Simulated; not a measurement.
# ZnH3O+: one structure at several levels

The atoms stand at a structure displaced at random from a GFN2-xTB minimum. How far do the functionals agree with CCSD(T) there?

The runs use an electronic-structure code, Gaussian basis; single points in def2-TZVPP.

Correlated methods freeze the cores. The 3s and 3p shells of Cu and Zn are frozen; filled d shells are correlated.

## (1) Where the work starts

SMILES `[OH2+][ZnH]`, 5 atoms, charge 1, spin multiplicity 1.

Atoms are counted from 1 here; the program's logs count them from 0.

Bond lengths: O1–Zn2 2.022 Å, O1–H3 1.031 Å, O1–H4 0.853 Å, Zn2–H5 1.630 Å. Angles: Zn2–O1–H3 126.1°, Zn2–O1–H4 126.7°, H3–O1–H4 106.9°, O1–Zn2–H5 177.5°.

Coordinates:

```xyz
5
charge 1, multiplicity 1
O    -0.4659   -0.7151    0.0320
Zn    0.5279    1.0309   -0.2005
H    -1.3505   -0.8477    0.5453
H    -0.1979   -1.4891   -0.2050
H     1.3170    2.4343   -0.4575
```

## (2) CCSD(T)/def2-TZVPP

Input file run/in.yaml:

```yaml
crystal:
  periodic: [false, false, false]
  atoms:
    - {symbol: O, position_ang: [-0.465900, -0.715100, 0.032000]}
    - {symbol: Zn, position_ang: [0.527900, 1.030900, -0.200500]}
    - {symbol: H, position_ang: [-1.350500, -0.847700, 0.545300]}
    - {symbol: H, position_ang: [-0.197900, -1.489100, -0.205000]}
    - {symbol: H, position_ang: [1.317000, 2.434300, -0.457500]}
basis:
  gaussian: {orbitals: def2-TZVPP}
total_charge: 1
correlation: {method: ccsd_t, frozen_orbitals: {H: 0, O: 1, Zn: 9}}
output: {forces: true}
```

No record of the launch command was kept for these runs.

What it wrote:

```text
Functional definition: HF
  name "HF"
  cite "Fock, Z. Phys. 61, 126 (1930) doi:10.1007/BF01340294"
  parent pbe
  exchange = exact_x
  correlation = 0
884 factors; integrals over basis functions are off by at most 9.1e-4 eV
mean field evaluation 1: about -50447.5343 eV, gradient 6.7e1 eV
mean field evaluation 2: about -50447.6662 eV, gradient 6.7e1 eV
mean field evaluation 4: about -50455.0181 eV, gradient 3.1e0 eV
mean field evaluation 8: about -50455.0739 eV, gradient 6.3e-1 eV
mean field evaluation 16: about -50447.5346 eV, gradient 6.7e1 eV
mean field -50455.07465108 eV, -1854.1897937493 hartree, gradient 2.2e-6 eV, S^2 0.000000; 0 other end points of the search recorded, 0 dependent functions left out
10 core orbitals not correlated: weight in the atoms' cores, before any rotation towards them, 1.000 or more for the frozen orbitals, at most 0.000 for the correlated occupied ones
reference -50455.07465108 eV, -1854.1897937493 hartree; 10, 10 occupied and 117, 117 virtual orbitals, 884 factors
second order -20.17634377 eV of doubles, -0.00000000 eV of singles
cycle   1  -18.69848751 eV  change     1.5e0 eV  update   1.0e-1
cycle   2  -19.23832501 eV  change   -5.4e-1 eV  update   4.0e-2
cycle   3  -19.35672833 eV  change   -1.2e-1 eV  update   1.8e-2
cycle   4  -19.32575821 eV  change    3.1e-2 eV  update   5.7e-3
cycle   5  -19.31942708 eV  change    6.3e-3 eV  update   2.0e-3
cycle   6  -19.32137026 eV  change   -1.9e-3 eV  update   6.0e-4
cycle   7  -19.32115947 eV  change    2.1e-4 eV  update   2.3e-4
cycle   8  -19.32092657 eV  change    2.3e-4 eV  update   6.5e-5
cycle   9  -19.32095862 eV  change   -3.2e-5 eV  update   2.5e-5
cycle  10  -19.32097280 eV  change   -1.4e-5 eV  update   8.5e-6
perturbative correction -0.53696324 eV, -0.0197330351 hartree
the calculation of the forces begins
Total energy: -50474.93258712 eV, -1854.9195594385 hartree
Atom 0 at    -0.465900    -0.715100     0.032000 Å, force    -4.789236     7.844728     3.726329 eV/Å
Atom 1 at     0.527900     1.030900    -0.200500 Å, force     0.424601     0.774923    -0.207186 eV/Å
Atom 2 at    -1.350500    -0.847700     0.545300 Å, force     2.314199     0.447946    -1.337930 eV/Å
Atom 3 at    -0.197900    -1.489100    -0.205000 Å, force     2.787609    -7.754954    -2.442798 eV/Å
Atom 4 at     1.317000     2.434300    -0.457500 Å, force    -0.737173    -1.312642     0.261585 eV/Å
Dipole moment:    -0.450823    -0.720052     0.174029 e Å
```

Wall time 31 s (4 threads, shared host); peak memory 1.3 GiB.

## (3) PBE0-D4/def2-TZVPP

run/in.yaml: that of step 2 with these lines changed.

```diff
@@ -11,3 +11,3 @@
 total_charge: 1
-correlation: {method: ccsd_t, frozen_orbitals: {H: 0, O: 1, Zn: 9}}
-output: {forces: true}
+hamiltonian: {xc: pbe0, dispersion: d4}
+output: {forces: true, orbitals: {seedname: orbitals}}
```

The log in run was not kept; the run's report gives a total energy of -50499.912043 eV.

Wall time 1 s (4 threads, shared host); peak memory 0.23 GiB.

## (4) wB97M-V/def2-TZVPP

run/in.yaml: that of step 3 with these lines changed.

```diff
@@ -11,3 +11,3 @@
 total_charge: 1
-hamiltonian: {xc: pbe0, dispersion: d4}
-output: {forces: true, orbitals: {seedname: orbitals}}
+hamiltonian: {xc: {name: wB97M-V}}
+output: {forces: true}
```

The log in run was not kept; the run's report gives a total energy of -50505.423340 eV.

Run time: 3 s. Hardware: 4 threads, shared host; peak memory 0.29 GiB.

## (5) r2SCAN-D4/def2-TZVPP

run/in.yaml: that of step 4 with these lines changed.

```diff
@@ -11,3 +11,3 @@
 total_charge: 1
-hamiltonian: {xc: {name: wB97M-V}}
+hamiltonian: {xc: r2scan, dispersion: d4}
 output: {forces: true}
```

The log in run was not kept; the run's report gives a total energy of -50507.402269 eV.

Run time: 1.5 s. Hardware: 4 threads, shared host; peak memory 0.16 GiB.

## (6) PBE-D4/def2-TZVPP

run/in.yaml: that of step 5 with these lines changed.

```diff
@@ -11,3 +11,3 @@
 total_charge: 1
-hamiltonian: {xc: r2scan, dispersion: d4}
+hamiltonian: {xc: pbe, dispersion: d4}
 output: {forces: true}
```

The log in run was not kept; the run's report gives a total energy of -50499.321011 eV.

Wall time 0.75 s (4 threads, shared host); peak memory 0.14 GiB.

## (7) LC-wPBE/def2-TZVPP

run/in.yaml: that of step 6 with these lines changed.

```diff
@@ -11,3 +11,3 @@
 total_charge: 1
-hamiltonian: {xc: pbe, dispersion: d4}
+hamiltonian: {xc: {name: LC-wPBE}}
 output: {forces: true}
```

What it wrote:

```text
Functional definition: LC-wPBE
  name "LC-wPBE"
  cite "Vydrov & Scuseria, J. Chem. Phys. 125, 234109 (2006) doi:10.1063/1.2409292"
  cite "Heyd & Scuseria, J. Chem. Phys. 120, 7274 (2004) doi:10.1063/1.1668634"
  cite "Ernzerhof & Perdew, J. Chem. Phys. 109, 3313 (1998) doi:10.1063/1.476928"
  cite "Perdew, Burke & Ernzerhof, Phys. Rev. Lett. 77, 3865 (1996) doi:10.1103/PhysRevLett.77.3865"
[... 1 set-up line as earlier in the session ...]
  parameter omega = 0.4/bohr
  exchange = pbe_x_sr(omega) + exact_x_lr(omega)
  correlation = pbe_c
827 factors; their error is unknown
188 factors; integrals over basis functions are off by at most 3.0e-4 eV
mean field evaluation 1: about -50488.6115 eV, gradient 9.5e1 eV
mean field evaluation 2: about -50484.1762 eV, gradient 1.1e2 eV
mean field evaluation 4: about -50501.4306 eV, gradient 1.0e1 eV
mean field evaluation 8: about -50501.5042 eV, gradient 2.5e-2 eV
mean field evaluation 16: about -50501.4935 eV, gradient 4.3e-5 eV
mean field -50501.49351803 eV, -1855.8956556457 hartree, gradient 4.3e-5 eV, S^2 0.000000; 0 other end points of the search recorded, 0 dependent functions left out
the calculation of the forces begins
reference -50501.49351803 eV, -1855.8956556459 hartree; 20, 20 occupied and 117, 117 virtual orbitals, 827 factors
Total energy: -50501.49351803 eV, -1855.8956556459 hartree
Atom 0 at    -0.465900    -0.715100     0.032000 Å, force    -4.800550     7.986631     3.775182 eV/Å
Atom 1 at     0.527900     1.030900    -0.200500 Å, force     0.453577     0.826125    -0.235752 eV/Å
Atom 2 at    -1.350500    -0.847700     0.545300 Å, force     2.288584     0.535473    -1.316545 eV/Å
Atom 3 at    -0.197900    -1.489100    -0.205000 Å, force     2.918596    -7.815687    -2.529205 eV/Å
Atom 4 at     1.317000     2.434300    -0.457500 Å, force    -0.860207    -1.532543     0.306321 eV/Å
Dipole moment:    -0.463396    -0.738028     0.178263 e Å
```

Wall time 0.95 s (4 threads, shared host); peak memory 0.16 GiB.

## (8) r2SCAN0-D4/def2-TZVPP

run/in.yaml: that of step 7 with these lines changed.

```diff
@@ -11,3 +11,3 @@
 total_charge: 1
-hamiltonian: {xc: {name: LC-wPBE}}
+hamiltonian: {xc: {name: r2SCAN0}, dispersion: d4}
 output: {forces: true}
```

What it wrote:

```text
Functional definition: r2SCAN0
  name "r2SCAN0"
  cite "Bursch, Neugebauer, Ehlert & Grimme, J. Chem. Phys. 156, 134105 (2022) doi:10.1063/5.0086040"
  cite "Furness, Kaplan, Ning, Perdew & Sun, J. Phys. Chem. Lett. 11, 8208 (2020) doi:10.1021/acs.jpclett.0c02405"
  cite "Furness, Kaplan, Ning, Perdew & Sun, J. Phys. Chem. Lett. 11, 9248 (2020) doi:10.1021/acs.jpclett.0c03077"
  parent r2scan
  parameter a = 0.25
  parameter k0 = 0.174
  parameter k1 = 0.065
  parameter a1 = 4.9479
  exchange = (1 - a)*r2scan_x(k0 = k0, k1 = k1, a1 = a1) + a*exact_x
  correlation = r2scan_c
912 factors; their error is unknown
mean field evaluation 1: about -50492.8585 eV, gradient 9.5e1 eV
mean field evaluation 2: about -50469.4683 eV, gradient 1.4e2 eV
mean field evaluation 4: about -50505.9425 eV, gradient 1.0e1 eV
mean field evaluation 8: about -50506.0969 eV, gradient 2.2e-1 eV
mean field -50506.09690404 eV, -1856.0648269615 hartree, gradient 3.2e-5 eV, S^2 0.000000; 0 other end points of the search recorded, 0 dependent functions left out
the calculation of the forces begins
reference -50506.09691378 eV, -1856.0648273193 hartree; 20, 20 occupied and 117, 117 virtual orbitals, 912 factors
Total energy: -50506.10548213 eV, -1856.0651422006 hartree
Atom 0 at    -0.465900    -0.715100     0.032000 Å, force    -4.864661     7.637863     3.770042 eV/Å
Atom 1 at     0.527900     1.030900    -0.200500 Å, force     0.392405     0.711331    -0.210575 eV/Å
Atom 2 at    -1.350500    -0.847700     0.545300 Å, force     2.508321     0.524942    -1.446806 eV/Å
Atom 3 at    -0.197900    -1.489100    -0.205000 Å, force     2.753766    -7.467666    -2.393793 eV/Å
Atom 4 at     1.317000     2.434300    -0.457500 Å, force    -0.789832    -1.406470     0.281131 eV/Å
Dipole moment:    -0.446479    -0.707960     0.172965 e Å
```

Run time: 1.7 s. Hardware: 4 threads, shared host; peak memory 0.25 GiB.

## (9) Comparison

| method | RMS force component (eV/Å) | RMS error against CCSD(T) (eV/Å) | angle to CCSD(T) forces (°) |
| --- | --- | --- | --- |
| CCSD(T) | 3.490 | reference | reference |
| PBE0-D4 | 3.487 | 0.041 | 0.7 |
| wB97M-V | 3.487 | 0.051 | 0.8 |
| r2SCAN-D4 | 3.493 | 0.063 | 1.0 |
| PBE-D4 | 3.572 | 0.202 | 3.0 |
| LC-wPBE | 3.545 | 0.093 | 1.2 |
| r2SCAN0-D4 | 3.438 | 0.118 | 1.8 |

Energy less the free neutral atoms in their ground states at the same level (atoms from separate runs):

Differences are taken before rounding.

| method | rung | energy less atoms (kcal/mol) | from CCSD(T) (kcal/mol) |
| --- | --- | --- | --- |
| PBE-D4 | GGA | -111.3 | -2.6 |
| r2SCAN-D4 | meta-GGA | -113.1 | -4.4 |
| PBE0-D4 | hybrid | -107.7 | +1.1 |
| r2SCAN0-D4 | hybrid | -108.6 | +0.2 |
| LC-wPBE | range-separated hybrid | -112.5 | -3.8 |
| wB97M-V | range-separated hybrid | -114.9 | -6.1 |
| Hartree-Fock | wavefunction | -42.5 | +66.3 |
| MP2 | wavefunction | -112.4 | -3.6 |
| CCSD | wavefunction | -106.6 | +2.1 |
| CCSD(T) | wavefunction | -108.8 | 0 |

What each level took, beside its miss in the forces (shared host):

| method | time | RMS force error (eV/Å) |
| --- | --- | --- |
| CCSD(T) | 31 s | 0 |
| PBE0-D4 | 1 s | 0.041 |
| wB97M-V | 3 s | 0.051 |
| r2SCAN-D4 | 1.5 s | 0.063 |
| PBE-D4 | 0.75 s | 0.202 |
| LC-wPBE | 0.95 s | 0.093 |
| r2SCAN0-D4 | 1.7 s | 0.118 |

## (10) What came out

| quantity | value |
| --- | --- |
| energy less free atoms, CCSD(T)/def2-TZVPP | -108.8 kcal/mol |
| RMS force component | 3.438 to 3.572 eV/Å over the methods |
| RMS force error | PBE0-D4 0.041, wB97M-V 0.051, r2SCAN-D4 0.063, PBE-D4 0.202, LC-wPBE 0.093, r2SCAN0-D4 0.118 eV/Å |
| HOMO and LUMO, PBE0-D4 | -14.59 and -7.15 eV |
| T1 diagnostic | 0.015 |

**Reading.** Against CCSD(T) the functionals' energies less atoms differ by -6.1 to +1.1 kcal/mol, PBE-D4 by -2.6 kcal/mol. The reference is not at the basis limit: in triple zeta CCSD(T) underbinds, which counts against methods that bind more; the gaps are no ranking. For forces PBE0-D4 does best and PBE-D4 worst. Frozen-core CCSD(T) forces in triple zeta carry basis errors of their own, and this is one geometry, so small gaps rank nothing.
